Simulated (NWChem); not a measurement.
# PbO (SMILES [O][Pb]): levels of theory compared

Aim: a comparison of 5 runs (HF/def2-TZVP, revPBE/def2-TZVP, M06-L/def2-TZVP, SVWN5/def2-TZVP, MP2/def2-TZVP) of PbO. 

Program for the calculation: NWChem 7.3.0.

2 further runs of the same task are left out: 2 set aside as unsound or not needed.

**Experimental background.**

The most precise values concern the v = 5 level of the excited C′ state of ²⁰⁸PbO. Double-resonance laser spectroscopy of the a–C′ band, on isotopically enriched vapour at 973 K, gives a rotational constant B₅ = 0.2395 ± 0.0003 cm⁻¹ [1]. Vibrational averaging puts B₅ below the equilibrium constant of C′. The vibrational energy is G(5) = 2625.1 ± 0.1 cm⁻¹, taking Te = 24947 cm⁻¹ from earlier work [1]; a revised Te would shift G(5) equally in the opposite sense.

Four other states were seen in emission to the ground state X from flames of lead vapour and ozone at 500–600 K [2]. The a–X (0,0) band lies at 15912 cm⁻¹ from a fit to band heads, and the B–X (0,0) head was observed at 22178 cm⁻¹ [2]. The terms linear in v′ are 478.4 cm⁻¹ for a and 502.0 cm⁻¹ for B, with quadratic terms of −2.5 and −3.8 cm⁻¹ [2]. The authors regard earlier literature constants for a, A and B as better determined than their own [2]. Minimum-to-minimum energies lie above the (0,0) positions by roughly 0.01–0.02 eV, since X has the larger zero-point energy.

For A, the part of the emission that follows laser excitation of the ozone gives a (0,0) head at 19708 cm⁻¹ and a linear term of 441.9 cm⁻¹, under a tentative assignment [2]. Individual heads depart from the A and b fits by up to several tens of cm⁻¹ [2].

The b state has a linear term of 441.0 cm⁻¹ and a head at 16297 cm⁻¹ assigned as (0,0) [2]. This assignment is tentative: the numbering rests on band positions without isotope shifts and could be off by a whole vibrational quantum.

Sources

[1] "Preparation and detection of states with simultaneous spin alignment and molecular orientation in PbO" (2008, arXiv:0807.4851)
[2] "A Study of the Chemiluminescence of the Pb + O3 Reactions" (1976, doi:10.6028/jres.080A.018)

This is context; the session makes no direct comparison.

## Step 1: The system as given

The species is PbO (2 atoms), meant as a singlet with charge 0. SMILES: `[O][Pb]`. Geometry: the measured bond length.

Bond lengths: O1–Pb2 1.922 Å.

## Step 2: Energy and forces at HF/def2-TZVP (core potential) (run 1)

run.py reads:

```python
from ase import Atoms
from ase.calculators.nwchem import NWChem

system = Atoms('OPb', positions=[
    [0.000000, 0.000000, 0.000000],
    [0.000000, 0.000000, 1.921813],
])

calc = NWChem(
    label='m1',
    theory='scf',
    memory='2200 mb',
    basis='def2-TZVP',
    basispar='spherical bse',
    scf={'nopen': '0', 'rhf': None, 'thresh': '1e-08', 'maxiter': '80'},
    **{'ecp bse': {'Pb library': 'def2-TZVP'}},
)
system.calc = calc

forces = system.get_forces()
print("Total energy (eV):", round(system.get_potential_energy(), 6))
print("forces (eV/A):")
for s, f in zip(system.symbols, forces):
    print(f"{s:2s} {f[0]:10.5f} {f[1]:10.5f} {f[2]:10.5f}")
print("dipole (e A):", system.get_dipole_moment().round(4))
```

The run is started by

```console
$ export ASE_NWCHEM_COMMAND="nwchem PREFIX.nwi > PREFIX.nwo"
$ python run.py
```

The program printed:

```text
Total energy (eV): -7256.749414
forces (eV/A):
O     0.00000    0.00000    2.05961
Pb   -0.00000   -0.00000   -2.05961
dipole (e A): [0.     0.     1.2361]
```

The calculator wrote m1.nwi:

```
title "m1"

permanent_dir m1

scratch_dir m1

start m1

geometry units angstrom nocenter noautosym noautoz
  O  0.0000000000000000e+00 0.0000000000000000e+00 0.0000000000000000e+00
  Pb 0.0000000000000000e+00 0.0000000000000000e+00 1.9218130000000000e+00
end

memory 2200 mb

basis spherical bse noprint
   * library def2-TZVP
end

scf
  nopen 0
  rhf
  thresh 1e-08
  maxiter 80
end
ecp bse
  Pb library def2-TZVP
end

task scf gradient
```

m1.nwo:

```text
Northwest Computational Chemistry Package (NWChem) 7.3.0
             --------------------------------------------------------

           Job information
           ---------------

    nwchem branch   = 7.3.0
    use scalapack   = T
    input           = m1.nwi
    prefix          = m1.
    data base       = m1/m1.db
    status          = startup
    nproc           =        1

           Memory information
           ------------------

[... 5 lines left out ...]
    hardfail = no
[... 95 lines left out ...]
 Total energy =    -266.382084
[... 8 lines left out ...]
         Quadratically convergent ROHF
[... 16 lines left out ...]
       Final RHF  results
[... 4 lines left out ...]
      Two-electron energy =    221.734005663957
[... 34 lines left out ...]
                       ROHF Final Molecular Orbital Analysis
[... 220 lines left out ...]
                 ----------------------------------------
                 |  Time  |  1-e(secs)   |  2-e(secs)   |
                 ----------------------------------------
                 |  CPU   |       0.02   |       4.70   |
                 ----------------------------------------
                 |  WALL  |       0.02   |       4.70   |
                 ----------------------------------------

 Task  times  cpu:       31.8s     wall:       31.8s
 Total times  cpu:       31.8s     wall:       31.8s
```

Wall time 33 s (1 thread of Intel Xeon Platinum 8488C (Sapphire Rapids), shared host); peak memory 0.11 GiB.

## Step 3: Energy and forces at revPBE/def2-TZVP (core potential) (run 2)

a.xyz reads:

```xyz
2

O      0.000000     0.000000     0.000000
Pb     0.000000     0.000000     1.921813
```

run.py reads:

```python
from ase.io import read
from ase.calculators.nwchem import NWChem

molecule = read('a.xyz')

calc = NWChem(
    label='a',
    theory='dft',
    memory='2200 mb',
    basis='def2-TZVP',
    basispar='spherical bse',
    dft={'xc': 'revpbe cpbe96', 'mult': '1', 'grid': 'xfine', 'convergence': 'energy 1e-08', 'iterations': '100', 'mulliken': None, 'print': 'low'},
    **{'ecp bse': {'Pb library': 'def2-TZVP'}},
)
molecule.calc = calc

forces = molecule.get_forces()
print(f"energy = {molecule.get_potential_energy():.6f} eV")
print("forces (eV/A):")
for s, f in zip(molecule.symbols, forces):
    print(f"{s:2s} {f[0]:10.5f} {f[1]:10.5f} {f[2]:10.5f}")
```

The run is started by

```console
$ export ASE_NWCHEM_COMMAND="nwchem PREFIX.nwi > PREFIX.nwo"
$ python run.py
```

The program printed:

```text
energy = -7297.626331 eV
forces (eV/A):
O    -0.00000   -0.00000   -0.68129
Pb    0.00000    0.00000    0.68129
```

The calculator wrote a.nwi:

```
title "a"

permanent_dir a

scratch_dir a

start a

geometry units angstrom nocenter noautosym noautoz
  O  0.0000000000000000e+00 0.0000000000000000e+00 0.0000000000000000e+00
  Pb 0.0000000000000000e+00 0.0000000000000000e+00 1.9218130000000000e+00
end

memory 2200 mb

basis spherical bse noprint
   * library def2-TZVP
end

dft
  xc revpbe cpbe96
  mult 1
  grid xfine
  convergence energy 1e-08
  iterations 100
  mulliken
  print low
end
ecp bse
  Pb library def2-TZVP
end

task dft gradient
```

a.nwo:

```text
Northwest Computational Chemistry Package (NWChem) 7.3.0
             --------------------------------------------------------

           Job information
           ---------------

    nwchem branch   = 7.3.0
    use scalapack   = T
    input           = a.nwi
    prefix          = a.
    data base       = a/a.db
    status          = startup
    nproc           =        1

           Memory information
           ------------------

[... 5 lines left out ...]
    hardfail = no
[... 34 lines left out ...]
            Nuclear Dipole moment (a.u.)
[... 64 lines left out ...]
         Total DFT energy =     -268.182823349592
[... 1 line left out ...]
           Coulomb energy =      245.019925057648
[... 1 line left out ...]
 Nuclear repulsion energy =       48.462153093952
[... 23 lines left out ...]
                         DFT ENERGY GRADIENTS

    atom               coordinates                        gradient
                 x          y          z           x          y          z
   1 O       0.000000   0.000000   0.000000    0.000000   0.000000   0.013249
   2 Pb      0.000000   0.000000   3.631700   -0.000000  -0.000000  -0.013249

 Task  times  cpu:       26.7s     wall:       26.7s
 Total times  cpu:       26.7s     wall:       26.7s
```

It took 28 s on 1 thread of Intel Xeon Platinum 8488C (Sapphire Rapids), shared host; peak memory 0.14 GiB.

## Step 4: Energy and forces at M06-L/def2-TZVP (core potential) (run 3)

opb.nw reads:

```
start opb
memory total 2200 mb
geometry noautosym nocenter noautoz
   O      0.000000     0.000000     0.000000
   Pb     0.000000     0.000000     1.921813
end
basis "ao basis" spherical bse
   O library def2-TZVP
   Pb library def2-TZVP
end
ecp bse
   Pb library def2-TZVP
end
dft
   xc m06-l
   grid xfine
   convergence energy 1e-08
   iterations 100
   mulliken
end
task dft gradient
```

The run is started by

```console
$ nwchem opb.nw > opb.out
```

The program printed:

```text
[...]
          Wavefunction type:  closed shell.
          No. of atoms     :     2
          No. of electrons :    30
[...]
          Charge           :     0
          Spin multiplicity:     1
[...]
          AO basis - number of functions:    81
[...]
              XC Information
              --------------
                        M06-L Method XC Functional
                         M06-L Exchange Functional  1.000
                       M06-L Correlation Potential  1.000
[...]
 d= 0,ls=0.0,diis     1   -267.9565118140 -3.16D+02  6.88D-02  1.90D+00     2.4
[...]
 d= 0,ls=0.0,diis    13   -268.2227413472 -5.63D-09  3.23D-06  1.21D-07    25.4
         Total DFT energy =     -268.222741347219
      One electron energy =     -537.144313822625
           Coulomb energy =      245.201584361640
    Exchange-Corr. energy =      -24.742164980186
 Nuclear repulsion energy =       48.462153093952
[...]
      Total Density - Mulliken Population Analysis
     ---------------------------------------------
    Atom       Charge   Shell Charges
 -----------   ------   -------------------------------------------------------
    1 O    8     8.67   0.80  1.18  0.63  0.98  0.36  1.76  1.84  1.11  0.00  0.01  0.00
    2 Pb  22    21.33   0.07 -0.61  1.86  0.72  1.11  0.78 -0.63  6.60  0.46  0.78  0.10  9.05  0.90  0.11  0.01  0.03
[...]
  wavefunction    = closed shell
                         DFT ENERGY GRADIENTS
    atom               coordinates                        gradient
                 x          y          z           x          y          z
   1 O       0.000000   0.000000   0.000000    0.000000   0.000000   0.005485
   2 Pb      0.000000   0.000000   3.631700   -0.000000  -0.000000  -0.005485
[...]
```

It took 33 s on 1 thread of Intel Xeon Platinum 8488C (Sapphire Rapids), shared host; peak memory 0.13 GiB.

Run 4 isn't shown in full; the table further down has it.

## Step 5: Energy and gradient at MP2/def2-TZVP (core potential) (run 5)

run.py reads:

```python
from ase import Atoms
from ase.calculators.nwchem import NWChem

system = Atoms(['O', 'Pb'], positions=[
    [0.000000, 0.000000, 0.000000],
    [0.000000, 0.000000, 1.921813],
])

calc = NWChem(
    label='struct',
    theory='mp2',
    memory='2200 mb',
    basis='def2-TZVP',
    basispar='spherical bse',
    scf={'nopen': '0', 'rhf': None, 'thresh': '1e-08', 'maxiter': '80'},
    mp2={'freeze': 'core 5', 'tight': None},
    **{'ecp bse': {'Pb library': 'def2-TZVP'}},
)
system.calc = calc

forces = system.get_forces()
print("Total energy (eV):", round(system.get_potential_energy(), 6))
print("forces (eV/A):")
for s, f in zip(system.symbols, forces):
    print(f"{s:2s} {f[0]:10.5f} {f[1]:10.5f} {f[2]:10.5f}")
```

The run is started by

```console
$ export ASE_NWCHEM_COMMAND="nwchem PREFIX.nwi > PREFIX.nwo"
$ python run.py
```

The program printed:

```text
Total energy (eV): -7274.848841
forces (eV/A):
O     0.00000    0.00000   -0.58796
Pb   -0.00000   -0.00000    0.58796
```

The calculator wrote struct.nwi:

```
title "struct"

permanent_dir struct

scratch_dir struct

start struct

geometry units angstrom nocenter noautosym noautoz
  O  0.0000000000000000e+00 0.0000000000000000e+00 0.0000000000000000e+00
  Pb 0.0000000000000000e+00 0.0000000000000000e+00 1.9218130000000000e+00
end

memory 2200 mb

basis spherical bse noprint
   * library def2-TZVP
end

scf
  nopen 0
  rhf
  thresh 1e-08
  maxiter 80
end
mp2
  freeze core 5
  tight
end
ecp bse
  Pb library def2-TZVP
end

task mp2 gradient
```

struct.nwo:

```text
Northwest Computational Chemistry Package (NWChem) 7.3.0
             --------------------------------------------------------

           Job information
           ---------------

    nwchem branch   = 7.3.0
    use scalapack   = T
    input           = struct.nwi
    prefix          = struct.
    data base       = struct/struct.db
    status          = startup
    nproc           =        1

           Memory information
           ------------------

[... 5 lines left out ...]
    hardfail = no
[... 95 lines left out ...]
 Total energy =    -266.382084
[... 10 lines left out ...]
 Convergence threshold     :          1.000E-08
[... 18 lines left out ...]
      One-electron energy =   -536.876783075320
[... 35 lines left out ...]
                       ROHF Final Molecular Orbital Analysis
[... 381 lines left out ...]
  MP2 natural orbitals output to struct/struct.mp2nos
[... 8 lines left out ...]
                 ----------------------------------------
                 |  Time  |  1-e(secs)   |  2-e(secs)   |
                 ----------------------------------------
                 |  CPU   |       0.03   |       6.14   |
                 ----------------------------------------
                 |  WALL  |       0.03   |       6.14   |
                 ----------------------------------------
 -----------------------
 Task  times  cpu:       52.8s     wall:       52.8s
 Total times  cpu:       52.8s     wall:       52.8s
```

Wall time 54 s (1 thread of Intel Xeon Platinum 8488C (Sapphire Rapids), shared host); peak memory 0.23 GiB.

## Step 6: The series

| run | level | iteration cap | module | energy (Eh) | dipole moment (D) | HOMO energy (eV) | LUMO energy (eV) | wall time |
| --- | --- | --- | --- | --- | --- | --- | --- | --- |
| 1 | HF/def2-TZVP (core potential) | 80 | scf | -266.680624 | 5.94 | -9.96 | 0.24 | 33 s |
| 2 | revPBE/def2-TZVP (core potential) | 100 | dft | -268.182823 | – | – | – | 28 s |
| 3 | M06-L/def2-TZVP (core potential) | 100 | dft | -268.222741 | 4.50 | -6.13 | -2.65 | 33 s |
| 4 | SVWN5/def2-TZVP (core potential) | 100 | dft | -267.337939 | 4.26 | -6.37 | -3.15 | 20 s |
| 5 | MP2/def2-TZVP (core potential) | 80 | mp2 | -267.345766 | 3.95 | -9.96 | 0.24 | 54 s |

## Step 7: Summary of results

| quantity | value |
| --- | --- |
| run 5: total energy | -267.34577 Eh |
| run 5: dipole moment (of the density that the program reports) | 3.95 D |
| run 5: HOMO energy (Hartree–Fock orbitals) | -9.96 eV |
| run 5: LUMO energy (Hartree–Fock orbitals) | 0.24 eV |
| run 5: HOMO–LUMO gap (Hartree–Fock orbitals) | 10.21 eV |
| run 5: correlation energy (5 core orbitals frozen) | -665.1 mEh |
| run 5: largest force on an atom | 0.588 eV/Å |

Over runs 1, 3, 4, 5 the dipole moment (its size) runs from 3.95 D (MP2/def2-TZVP) to 5.94 D (HF/def2-TZVP). Over runs 1, 3, 4 the HOMO–LUMO gap runs from 3.22 eV (SVWN5/def2-TZVP) to 10.21 eV (HF/def2-TZVP). Exact exchange widens orbital gaps. Totals of different functionals can't be ranked against each other. All runs together took 2.8 min, the longest 54 s.
